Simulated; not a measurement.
# TiC3: from a guess to a relaxed structure, part 2 of 3

The task: take a trial cell of TiC3 to zero force and stress.

DFT PBE, scalar-relativistic, plane waves, PAW.

## 3. A loose first relaxation

input.yaml reads:

```yaml
crystal:
  lattice:
    - [4.55204283, 0.0, 0.0]
    - [0.0, 4.55204283, 0.0]
    - [0.0, 0.0, 4.55204283]
  atoms:
    - { symbol: Ti, position: [0.0, 0.0, 0.0] }
    - { symbol: Ti, position: [0.5, 0.5, 0.5] }
    - { symbol: C, position: [0.25, 0.0, 0.5] }
    - { symbol: C, position: [0.75, 0.0, 0.5] }
    - { symbol: C, position: [0.0, 0.5, 0.25] }
    - { symbol: C, position: [0.0, 0.5, 0.75] }
    - { symbol: C, position: [0.5, 0.75, 0.0] }
    - { symbol: C, position: [0.5, 0.25, 0.0] }
basis:
  ecutwfc: 420
kpoints:
  mp_grid: { grid: [4, 4, 4] }
hamiltonian:
  xc: pbe
scf:
  occupations: { method: gaussian, width: 0.1 }
  lower_state_search: "off"
output:
  forces: true
  stress: true
  eigenvalues: true
relax:
  adjacent_minimum: "off"
  f_tol: 0.04
  max_steps: 70
  cell: { stress_tol: 0.4 }
```

Run with:

```sh
> dft run input.yaml --threads 1 --pin off --max-ram 2560MiB --backend cpu --events-out ev --progress --plain --runs-dir out
```

The program printed:

```text
Warning: RAYON_NUM_THREADS=1 ignored (pool sized by the plan → 1); use --threads N
Engine: dft, x86_64-unknown-linux-gnu
Pseudopotentials: kind: paw
Pseudopotential: Ti, paw, valence charge 12, recommended cutoff 420 eV (normal), Ti.paw
Pseudopotential: C, paw, valence charge 4, recommended cutoff 420 eV (normal), C.paw
Functional definition: PBE
  parameter kappa = 0.804
  parameter beta = 0.06672455060314922
  exchange = pbe_x(kappa = kappa, mu = beta*pi^2/3)
  correlation = pbe_c(beta = beta)
Crystal: 8 atoms, lattice volume = 94.323 Å³
Basis set: ecut = 420 eV, 1839 PW (Γ), exchange–correlation on 64×64×64 points (8 copies of the dense FFT grid, shifted against one another)
Bands: 32, of which v1, the nominal top of the filled ones, is band 24 counted from 1 (23 counted from 0)
Symmetry: 48 space group operations
Space group: Pm-3n (ITA 223), of the structure as read, at distance tolerance 4.6e-5 Å
k-points: 10 of 64
Non-local potential: Ti, projectors of the file, l = 0: 3, l = 1: 2, l = 2: 3, l = 3: 1
Non-local potential: C, projectors of the file, l = 0: 2, l = 1: 2, l = 2: 1
PAW form: soft (Blöchl's): semilocal exchange-correlation on the pseudo side does not see the compensation charge
PAW one-centre angular grid: Ti, 590 points (default); XC on 64 Gauss nodes
PAW one-centre angular grid: C, 110 points (default); XC on 64 Gauss nodes
Initial density: superposition of atomic densities (neutral atoms: chi_scale 0, normalization atom), corrected by the library's trained network
Initial wavefunctions: pseudopotential atomic-orbital guess
Functional: x = pbe(κ = 0.804, μ = 0.2195149727645171), c = pbe(β = 0.06672455060314922)
SCF iter   1: F=—  HF=-6485.024496 eV  |F-HF|=—  |Δ(HF+E_count)|=         —  Δρ=8.66e-3  dr2=6.61e-2  ethr=1.77e-3  ⟨swp⟩=4.0  Hψ=1201  notcnv=0
preconditioner: auto → Kerker (q_TF=auto, 2.438 Å⁻¹)  [metal: Δε(μ)=0.084 eV  Ē_g=6.073 eV  σ=0.100 eV  W_gap=0.42  n_scr=26 (ndim 8)  ℏωp=21.6 eV  f_vac=0.000  D(μ)=5.95/eV (n_scr^D=56)]
SCF iter   2: F=—  HF=-6485.019133 eV  |F-HF|=—  |Δ(HF+E_count)|=   5.36e-3  Δρ=3.61e-3  dr2=4.30e-3  ethr=1.38e-4  ⟨swp⟩=2.0  Hψ=444  notcnv=0  defer=7
SCF iter   3: F=—  HF=-6485.019892 eV  |F-HF|=—  |Δ(HF+E_count)|=   7.59e-4  Δρ=1.41e-3  dr2=6.77e-4  ethr=8.96e-6  ⟨swp⟩=1.4  Hψ=317  notcnv=0  defer=7
SCF iter   4: F=—  HF=-6485.020089 eV  |F-HF|=—  |Δ(HF+E_count)|=   1.98e-4  Δρ=1.30e-4  dr2=8.17e-6  ethr=1.41e-6  ⟨swp⟩=2.6  Hψ=428  notcnv=0  defer=7
SCF iter   5: F=—  HF=-6485.020143 eV  |F-HF|=—  |Δ(HF+E_count)|=   5.38e-5  Δρ=1.90e-5  dr2=3.02e-7  ethr=1.70e-8  ⟨swp⟩=3.0  Hψ=557  notcnv=0  defer=7
SCF iter   6: F=-6485.020143 eV  HF=-6485.020143 eV  |F-HF|=1.63e-9  |Δ(HF+E_count)|=   9.03e-8  Δρ=2.60e-6  dr2=3.62e-9  ethr=2.08e-10  ⟨swp⟩=7.0  Hψ=1019  notcnv=0
SCF 1 converged in 6 iterations: F = -6485.020143 eV  dr2 = 3.62e-9
relax step   1: F+E_penalty+E_count = -6485.02014333 eV  Δ(F+E_penalty+E_count) = +0.000e0 eV  max|allowed force component| = 6.072e-17 eV/Å  Δτ_max = 0.0000 Å  P = -36.954 GPa  Ω = 94.323 Å³  (6 SCF iters, dr2 threshold 1.00e-7 eV, accepted)
Crystal: 8 atoms, lattice volume = 81.190 Å³
Basis set: ecut = 420 eV, 1575 PW (Γ), exchange–correlation on 64×64×64 points (8 copies of the dense FFT grid, shifted against one another)
Initial density: handed on by an earlier stage of this run
Initial wavefunctions: those handed on with the density
iter 1 solved again at ethr=5.09e-5 eV; its pass at ethr=3.10e-3 eV (dr2=2.44e-2 eV) is discarded
SCF iter   1: F=—  HF=-6487.795416 eV  |F-HF|=—  |Δ(HF+E_count)|=         —  Δρ=6.53e-3  dr2=2.51e-2  ethr=5.09e-5  ⟨swp⟩=1.0  Hψ=1714  notcnv=0
preconditioner: auto → Kerker (q_TF=auto, 2.499 Å⁻¹)  [metal: Δε(μ)=0.034 eV  Ē_g=6.756 eV  σ=0.100 eV  W_gap=0.19  n_scr=18 (ndim 8)  ℏωp=23.3 eV  f_vac=0.000  D(μ)=6.57/eV (n_scr^D=80)]
SCF iter   2: F=—  HF=-6487.793584 eV  |F-HF|=—  |Δ(HF+E_count)|=   1.83e-3  Δρ=3.28e-3  dr2=6.64e-3  ethr=5.09e-5  ⟨swp⟩=2.0  Hψ=365  notcnv=0
SCF iter   3: F=—  HF=-6487.793262 eV  |F-HF|=—  |Δ(HF+E_count)|=   3.22e-4  Δρ=1.24e-3  dr2=1.02e-3  ethr=1.38e-5  ⟨swp⟩=1.0  Hψ=320  notcnv=0
SCF iter   4: F=—  HF=-6487.793199 eV  |F-HF|=—  |Δ(HF+E_count)|=   6.30e-5  Δρ=1.99e-4  dr2=2.91e-5  ethr=2.13e-6  ⟨swp⟩=2.0  Hψ=478  notcnv=0
SCF iter   5: F=—  HF=-6487.793131 eV  |F-HF|=—  |Δ(HF+E_count)|=   6.78e-5  Δρ=5.13e-5  dr2=1.93e-6  ethr=6.07e-8  ⟨swp⟩=2.2  Hψ=428  notcnv=0
SCF iter   6: F=-6487.793131 eV  HF=-6487.793131 eV  |F-HF|=3.07e-8  |Δ(HF+E_count)|=   7.35e-8  Δρ=8.40e-6  dr2=6.15e-8  ethr=1.67e-9  ⟨swp⟩=5.1  Hψ=1120  notcnv=0
SCF 2 converged in 6 iterations: F = -6487.793131 eV  dr2 = 6.15e-8
relax step   2: F+E_penalty+E_count = -6487.79313119 eV  Δ(F+E_penalty+E_count) = -2.773e0 eV  max|allowed force component| = 1.989e-16 eV/Å  Δτ_max = 0.0000 Å  P = -28.351 GPa  Ω = 81.190 Å³  energy of the carried Pulay correction = +2.902e-2 eV  (6 SCF iters, dr2 threshold 8.00e-7 eV, accepted)
Crystal: 8 atoms, lattice volume = 69.336 Å³
Basis set: ecut = 420 eV, 1357 PW (Γ), exchange–correlation on 64×64×64 points (8 copies of the dense FFT grid, shifted against one another)
iter 1 solved again at ethr=6.10e-5 eV; its pass at ethr=3.10e-3 eV (dr2=2.93e-2 eV) is discarded
SCF iter   1: F=—  HF=-6489.258846 eV  |F-HF|=—  |Δ(HF+E_count)|=         —  Δρ=7.77e-3  dr2=2.86e-2  ethr=6.10e-5  ⟨swp⟩=1.3  Hψ=1784  notcnv=0
preconditioner: auto → Kerker (q_TF=auto, 2.566 Å⁻¹)  [metal: Δε(μ)=0.062 eV  Ē_g=7.554 eV  σ=0.100 eV  W_gap=0.33  n_scr=18 (ndim 8)  ℏωp=25.2 eV  f_vac=0.000  D(μ)=7.45/eV (n_scr^D=92)]
SCF iter   2: F=—  HF=-6489.257422 eV  |F-HF|=—  |Δ(HF+E_count)|=   1.42e-3  Δρ=4.49e-3  dr2=1.03e-2  ethr=5.96e-5  ⟨swp⟩=1.0  Hψ=328  notcnv=0
SCF iter   3: F=—  HF=-6489.256079 eV  |F-HF|=—  |Δ(HF+E_count)|=   1.34e-3  Δρ=9.24e-4  dr2=4.13e-4  ethr=2.15e-5  ⟨swp⟩=2.8  Hψ=521  notcnv=0
SCF iter   4: F=—  HF=-6489.256043 eV  |F-HF|=—  |Δ(HF+E_count)|=   3.64e-5  Δρ=2.46e-4  dr2=3.70e-5  ethr=8.61e-7  ⟨swp⟩=2.9  Hψ=553  notcnv=0
SCF iter   5: F=—  HF=-6489.256053 eV  |F-HF|=—  |Δ(HF+E_count)|=   1.04e-5  Δρ=5.38e-5  dr2=1.56e-6  ethr=7.71e-8  ⟨swp⟩=2.0  Hψ=398  notcnv=0
SCF iter   6: F=-6489.256053 eV  HF=-6489.256053 eV  |F-HF|=5.71e-8  |Δ(HF+E_count)|=   7.03e-9  Δρ=1.01e-5  dr2=8.98e-8  ethr=1.67e-9  ⟨swp⟩=5.4  Hψ=1173  notcnv=0
SCF 3 converged in 6 iterations: F = -6489.256053 eV  dr2 = 8.98e-8
relax step   3: F+E_penalty+E_count = -6489.25605297 eV  Δ(F+E_penalty+E_count) = -1.463e0 eV  max|allowed force component| = 1.569e-16 eV/Å  Δτ_max = 0.0000 Å  P = -7.251 GPa  Ω = 69.336 Å³  energy of the carried Pulay correction = +5.924e-2 eV  (6 SCF iters, dr2 threshold 8.00e-7 eV, accepted)
Crystal: 8 atoms, lattice volume = 66.030 Å³
Basis set: ecut = 420 eV, 1309 PW (Γ), exchange–correlation on 64×64×64 points (8 copies of the dense FFT grid, shifted against one another)
iter 1 solved again at ethr=8.42e-6 eV; its pass at ethr=3.10e-3 eV (dr2=4.04e-3 eV) is discarded
SCF iter   1: F=—  HF=-6489.315108 eV  |F-HF|=—  |Δ(HF+E_count)|=         —  Δρ=2.93e-3  dr2=3.94e-3  ethr=8.42e-6  ⟨swp⟩=1.1  Hψ=1725  notcnv=0
preconditioner: auto → Kerker (q_TF=auto, 2.587 Å⁻¹)  [metal: Δε(μ)=0.039 eV  Ē_g=7.836 eV  σ=0.100 eV  W_gap=0.21  n_scr=18 (ndim 8)  ℏωp=25.9 eV  f_vac=0.000  D(μ)=6.83/eV (n_scr^D=80)]
SCF iter   2: F=—  HF=-6489.314883 eV  |F-HF|=—  |Δ(HF+E_count)|=   2.25e-4  Δρ=1.72e-3  dr2=1.43e-3  ethr=8.22e-6  ⟨swp⟩=1.0  Hψ=320  notcnv=0
SCF iter   3: F=—  HF=-6489.314652 eV  |F-HF|=—  |Δ(HF+E_count)|=   2.31e-4  Δρ=2.48e-4  dr2=2.91e-5  ethr=2.99e-6  ⟨swp⟩=2.9  Hψ=492  notcnv=0
SCF iter   4: F=—  HF=-6489.314643 eV  |F-HF|=—  |Δ(HF+E_count)|=   9.59e-6  Δρ=5.49e-5  dr2=1.77e-6  ethr=6.06e-8  ⟨swp⟩=2.9  Hψ=546  notcnv=0
iter 5 did not close the SCF: its close was put off for the readings that it lacked (scf_convergence_deferred on its scf_iter line)
SCF iter   5: F=-6489.314643 eV  HF=-6489.314643 eV  |F-HF|=1.29e-7  |Δ(HF+E_count)|=   2.06e-7  Δρ=1.86e-5  dr2=1.84e-7  ethr=3.68e-9  ⟨swp⟩=2.6  Hψ=534  notcnv=0
SCF iter   6: F=-6489.314643 eV  HF=-6489.314643 eV  |F-HF|=6.06e-9  |Δ(HF+E_count)|=   2.01e-8  Δρ=3.47e-6  dr2=1.02e-8  ethr=3.84e-10  ⟨swp⟩=2.0  Hψ=1048  notcnv=0
SCF 4 converged in 6 iterations: F = -6489.314643 eV  dr2 = 1.02e-8
relax step   4: F+E_penalty+E_count = -6489.31464286 eV  Δ(F+E_penalty+E_count) = -5.859e-2 eV  max|allowed force component| = 2.741e-16 eV/Å  Δτ_max = 0.0000 Å  P = +2.897 GPa  Ω = 66.030 Å³  energy of the carried Pulay correction = +6.847e-2 eV  (6 SCF iters, dr2 threshold 8.00e-7 eV, accepted)
Crystal: 8 atoms, lattice volume = 66.889 Å³
iter 1 solved again at ethr=7.49e-7 eV; its pass at ethr=3.10e-3 eV (dr2=3.60e-4 eV) is discarded
SCF iter   1: F=—  HF=-6489.319958 eV  |F-HF|=—  |Δ(HF+E_count)|=         —  Δρ=8.09e-4  dr2=3.08e-4  ethr=7.49e-7  ⟨swp⟩=2.0  Hψ=1674  notcnv=0
preconditioner: auto → Kerker (q_TF=auto, 2.582 Å⁻¹)  [metal: Δε(μ)=0.045 eV  Ē_g=7.768 eV  σ=0.100 eV  W_gap=0.24  n_scr=18 (ndim 8)  ℏωp=25.7 eV  f_vac=0.000  D(μ)=7.00/eV (n_scr^D=80)]
SCF iter   2: F=—  HF=-6489.319926 eV  |F-HF|=—  |Δ(HF+E_count)|=   3.16e-5  Δρ=4.73e-4  dr2=1.11e-4  ethr=6.42e-7  ⟨swp⟩=1.0  Hψ=320  notcnv=0
SCF iter   3: F=—  HF=-6489.319908 eV  |F-HF|=—  |Δ(HF+E_count)|=   1.78e-5  Δρ=6.71e-5  dr2=2.28e-6  ethr=2.30e-7  ⟨swp⟩=2.8  Hψ=488  notcnv=0
iter 4 did not close the SCF: its close was put off for the readings that it lacked (scf_convergence_deferred on its scf_iter line)
SCF iter   4: F=-6489.319909 eV  HF=-6489.319909 eV  |F-HF|=3.89e-9  |Δ(HF+E_count)|=   5.62e-7  Δρ=1.22e-5  dr2=7.51e-8  ethr=4.75e-9  ⟨swp⟩=2.7  Hψ=524  notcnv=0
iter 5 did not close the SCF: its close was put off for the readings that it lacked (scf_convergence_deferred on its scf_iter line)
SCF iter   5: F=-6489.319909 eV  HF=-6489.319909 eV  |F-HF|=8.86e-9  |Δ(HF+E_count)|=   1.45e-8  Δρ=4.48e-6  dr2=1.12e-8  ethr=1.56e-10  ⟨swp⟩=2.8  Hψ=580  notcnv=0
SCF iter   6: F=-6489.319909 eV  HF=-6489.319909 eV  |F-HF|=7.73e-10  |Δ(HF+E_count)|=   1.52e-9  Δρ=1.13e-6  dr2=1.13e-9  ethr=2.34e-11  ⟨swp⟩=1.0  Hψ=906  notcnv=0
SCF 5 converged in 6 iterations: F = -6489.319909 eV  dr2 = 1.13e-9
relax step   5: F+E_penalty+E_count = -6489.31990883 eV  Δ(F+E_penalty+E_count) = -5.266e-3 eV  max|allowed force component| = 2.103e-16 eV/Å  Δτ_max = 0.0000 Å  P = +0.008 GPa  Ω = 66.889 Å³  energy of the carried Pulay correction = +6.603e-2 eV  (6 SCF iters, dr2 threshold 8.00e-7 eV, accepted)
Basis set: ecut = 420 eV, 1357 PW (Γ), exchange–correlation on 60×60×60 points (8 copies of the dense FFT grid, shifted against one another)
Initial wavefunctions: pseudopotential atomic-orbital guess (no wavefunctions were taken with the density)
iter 1 solved again at ethr=7.77e-8 eV; its pass at ethr=3.10e-3 eV (dr2=3.73e-5 eV) is discarded
SCF iter   1: F=—  HF=-6489.303938 eV  |F-HF|=—  |Δ(HF+E_count)|=         —  Δρ=6.09e-4  dr2=3.67e-5  ethr=7.77e-8  ⟨swp⟩=2.4  Hψ=1909  notcnv=0
preconditioner: auto → Kerker (q_TF=auto, 2.582 Å⁻¹)  [metal: Δε(μ)=0.045 eV  Ē_g=7.767 eV  σ=0.100 eV  W_gap=0.24  n_scr=18 (ndim 8)  ℏωp=25.7 eV  f_vac=0.000  D(μ)=7.00/eV (n_scr^D=80)]
SCF iter   2: F=—  HF=-6489.303862 eV  |F-HF|=—  |Δ(HF+E_count)|=   7.68e-5  Δρ=3.21e-4  dr2=8.21e-6  ethr=7.65e-8  ⟨swp⟩=2.7  Hψ=483  notcnv=0
SCF iter   3: F=—  HF=-6489.303889 eV  |F-HF|=—  |Δ(HF+E_count)|=   2.74e-5  Δρ=4.71e-5  dr2=2.03e-7  ethr=1.71e-8  ⟨swp⟩=2.0  Hψ=483  notcnv=0
SCF iter   4: F=—  HF=-6489.303882 eV  |F-HF|=—  |Δ(HF+E_count)|=   7.04e-6  Δρ=3.83e-6  dr2=3.38e-9  ethr=4.23e-10  ⟨swp⟩=2.1  Hψ=545  notcnv=0
iter 5 did not close the SCF: its close was put off for the readings that it lacked (scf_convergence_deferred on its scf_iter line)
SCF iter   5: F=-6489.303882 eV  HF=-6489.303882 eV  |F-HF|=1.91e-10  |Δ(HF+E_count)|=   3.04e-9  Δρ=5.67e-7  dr2=2.63e-10  ethr=7.04e-12  ⟨swp⟩=2.9  Hψ=618  notcnv=0
SCF iter   6: F=-6489.303882 eV  HF=-6489.303882 eV  |F-HF|=4.55e-12  |Δ(HF+E_count)|=  3.09e-11  Δρ=1.30e-7  dr2=8.55e-12  ethr=1.00e-12  ⟨swp⟩=1.9  Hψ=795  notcnv=0
SCF 6 converged in 6 iterations: F = -6489.303882 eV  dr2 = 8.55e-12
relax step   6: F+E_penalty+E_count = -6489.30388207 eV  Δ(F+E_penalty+E_count) = +1.603e-2 eV  max|allowed force component| = 1.328e-16 eV/Å  Δτ_max = 0.0000 Å  P = -0.373 GPa  Ω = 66.889 Å³  stress off target by 3.73e-1 GPa  SCF on the basis re-selected at this cell (its energy is not comparable with the rows above)  (6 SCF iters)
basis re-selected at this cell: Δ(F+E_penalty+E_count) = +1.603e-2 eV, ΔP = -0.381 GPa vs the last step (what re-selecting the basis moved, of the pressure what is left beyond the Pulay correction that the steps carried, after the strain that the cell walked since its last selection, with what the two solves' SCF thresholds leave and, on support functions, any second-order correction that the steps lacked; it is no measure of the basis error at this ecutwfc). The dense FFT grid was sized anew with the basis: this SCF ran on 30×30×30 points, the steps before it on 32×32×32, so part of this shift can come from that change (see relax.cell in the input reference). This SCF's stress stands 3.73e-1 GPa from its target on what of the cell is left free (relax.cell.stress_tol is 4.00e-1 GPa) and its largest allowed force component is 1.33e-16 eV/Å (relax.f_tol is 4.00e-2 eV/Å): within both
SCF converged after 6 iterations
Free energy (F): -6489.303882 eV
Harris-Foulkes:  -6489.303882 eV  (|F-HF|=4.55e-12)
Internal energy: -6489.268896 eV  (E = F + TS)
E sigma→0 (E₀):  -6489.286389 eV
Entropy (-TS):   -0.034986 eV (-4.373 meV/atom)
Fermi energy:    13.662989 eV
--- Per-component energies (eV) ---
  E_band       = -158.226846
  E_kinetic    = 1041.886664
  E_local      = -1799.505915  (includes V_loc(G=0)·N_el)
  E_nonlocal   = 178.123568
  E_hartree    = 693.169550
  E_xc         = -479.081758
  E_vxc        = -596.048056  (∫ρ·V_xc dr)
  E_paw        = -2680.895524  (= ΣΔE_a)
  E_vpaw       = -369.022453  (= ΣTr[D̂ρ^β])
  E_aug_tail   = 0.000137  (compensation charges beyond the density's cutoff)
  E_ewald      = -3442.965619
  E_smearing   = -0.034986  (= −TS)
  E_closure    = -0.000000  (closes the sum)
  Σ components = -6489.303882   (vs F -6489.303882, Δ=0.00e0)
--- Forces (eV/Å), atoms counted from 1 ---
  atom   1  Ti    -0.00000000     0.00000000     0.00000000
  atom   2  Ti     0.00000000     0.00000000    -0.00000000
  atom   3  C      0.00000000    -0.00000000     0.00000000
  atom   4  C     -0.00000000     0.00000000    -0.00000000
  atom   5  C      0.00000000     0.00000000    -0.00000000
  atom   6  C     -0.00000000    -0.00000000     0.00000000
  atom   7  C      0.00000000    -0.00000000     0.00000000
  atom   8  C     -0.00000000     0.00000000    -0.00000000
  max |Σ_I F_I| component: 1.22e-16 eV/Å
--- Stress (GPa, compression-positive) ---
       -0.373342      -0.000000       0.000000
       -0.000000      -0.373342       0.000000
        0.000000       0.000000      -0.373342
  P = ⅓ Tr σ = -0.3733 GPa (-3.733 kbar)
--- Band table (eV; the first three rows and the last of 10) ---
  k-point 0: bands = ["-43.0614", "-43.0412", "-19.4218", "-19.4218", "-19.4218", "-19.3289", "-19.3289", "-19.3289", "-2.3788", "2.0928", "2.0928", "6.0127", "6.0127", "6.0127", "7.9122", "7.9122", "9.3234", "10.0763", "10.0763", "10.0763", "10.3263", "10.3263", "10.3263", "13.3494", "13.3494", "13.3494", "14.9135", "14.9135", "14.9135", "17.3347", "17.3347", "17.8513"]
  k-point 1: bands = ["-43.0580", "-43.0438", "-19.4224", "-19.4074", "-19.4074", "-19.3570", "-19.3417", "-19.3417", "-1.8687", "1.2312", "2.5164", "5.4815", "6.1251", "6.1251", "6.9773", "8.2264", "8.3575", "8.3575", "10.3712", "10.4505", "12.4078", "12.4078", "12.5041", "12.7233", "12.7474", "13.7016", "13.7016", "15.0529", "15.0529", "17.4365", "17.6738", "17.7070"]
  k-point 2: bands = ["-43.0505", "-43.0505", "-19.4040", "-19.4040", "-19.3742", "-19.3742", "-19.3734", "-19.3734", "-0.4912", "-0.4912", "3.7520", "3.7520", "6.3317", "6.3317", "7.5220", "7.5220", "8.0495", "8.0495", "10.9739", "10.9739", "11.4687", "11.4687", "13.4150", "13.4150", "14.2423", "14.2423", "15.9007", "15.9007", "16.0822", "16.0822", "16.4580", "16.4580"]
  k-point 9: bands = ["-43.0490", "-43.0490", "-19.3995", "-19.3995", "-19.3995", "-19.3995", "-19.3995", "-19.3995", "2.3286", "2.3286", "2.3286", "2.3286", "2.3286", "2.3286", "7.6025", "7.6025", "12.1718", "12.1718", "12.1718", "12.1718", "13.6148", "13.6148", "13.6148", "13.6148", "13.6148", "13.6148", "14.3844", "14.3844", "14.3844", "14.3844", "14.3844", "14.3844"]
--- Relaxed structure (5 steps of the walk, 5 accepted, 1 SCFs on fresh bases) ---
  F+E_penalty+E_count = -6489.30388207 eV   max|allowed force component| = 1.328e-16 eV/Å   (the final SCF, on the basis selected at the relaxed cell)
  cell:  # Å, volume = 66.8886 Å³
    - [4.059296411285808, -9.709896802952315e-34, 1.0913603018194337e-33]
    - [1.0833355937178202e-33, 4.059296411285808, 0.0]
    - [6.419766481290785e-35, 0.0, 4.059296411285808]
  atoms:
    - { symbol: Ti, position: [-1.2042678258180427e-34, 2.2427146930033175e-34, -7.932962805022788e-36] }
    - { symbol: Ti, position: [0.5, 0.5, 0.5] }
    - { symbol: C, position: [0.25, 1.0086982566664391e-34, 0.5] }
    - { symbol: C, position: [0.75, -9.8335684770595e-35, 0.5] }
    - { symbol: C, position: [1.2241002328305995e-34, 0.5, 0.25] }
    - { symbol: C, position: [5.18947983495241e-35, 0.5, 0.75] }
    - { symbol: C, position: [0.5, 0.75, 1.5865925610045592e-35] }
    - { symbol: C, position: [0.5, 0.25, -5.288641870015169e-36] }
```

It took 15 s on 1 thread of Intel Xeon at 2.70GHz, shared host; peak memory 0.39 GiB.

Step by step:

| step | energy from step 1 (eV/cell) | largest force component (eV/Å) | pressure (GPa) | volume (Å³) |
| --- | --- | --- | --- | --- |
| 1 | 0.0000 | 0.0000 | -36.95 | 94.32 |
| 2 | -2.7730 | 0.0000 | -28.35 | 81.19 |
| 3 | -4.2359 | 0.0000 | -7.25 | 69.34 |
| 4 | -4.2945 | 0.0000 | 2.90 | 66.03 |
| 5 | -4.2998 | 0.0000 | 0.01 | 66.89 |
| 6 | -4.2837 | 0.0000 | -0.37 | 66.89 |

Step 1 is the start. Step 6 repeats the geometry before it on a plane-wave basis chosen anew for that cell, so its energy need not be comparable with the rows above.

|  | before | after | change |
| --- | --- | --- | --- |
| a (Å) | 4.552 | 4.059 | -10.8 % |
| b (Å) | 4.552 | 4.059 | -10.8 % |
| c (Å) | 4.552 | 4.059 | -10.8 % |
| volume (Å³/atom) | 11.79 | 8.36 | -29.1 % |
| shortest distance (Å) | 2.276 | 2.030 | -10.8 % |
| space group (0.01 Å) | Pm-3n | Pm-3n | same |

The run keeps the 48 symmetry operations of the start, so it could not have lowered the symmetry.

(Continued in part 3 of 3.)
